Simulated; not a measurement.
InPt: the effect of functional

InPt:

```
Pt In
1.0
     1.57182    0.90749    4.29958
    -1.57182    0.90749    4.29958
     0.00000   -1.81498    4.29958
Pt In
1 1
Direct
  0.00000 0.00000 0.00000
  0.50000 0.50000 0.50000
```

The cell comes from a database or a generator and needn't be the stable form of this composition.

The cell isn't the ideal one: volume scaled by 0.98.

Alike in all runs:

```yaml
Program: an electronic-structure code
Task: single point
Potentials_or_basis: all-electron LAPW, scalar-relativistic
Basis_error_allowed: 0.001 eV/atom
k_mesh: 10 × 10 × 10
Occupations: fermi-dirac, width 0.05 eV
Spin: no spin polarisation
```

Task: One run gave: pressure -1.7 GPa. Which functional did it use?
A. LDA
B. PBEsol
C. r2SCAN

Result: C.

| functional | cutoff | pressure (GPa) |
| --- | --- | --- |
| LDA | 259 eV (chosen from the basis error) | -8.1 |
| PBEsol | 258 eV (chosen from the basis error) | -4.3 |
| r2SCAN | 258 eV (chosen from the basis error) | -1.7 |

Wall-clock times with 2 atoms in the input: LDA single point, 49 s; PBEsol single point, 50 s; r2SCAN single point, 62 s. They ran on one thread of Arm Neoverse V2. Each time covers all that its run computed. The hosts were shared, so the times are rough. The program was a development build.
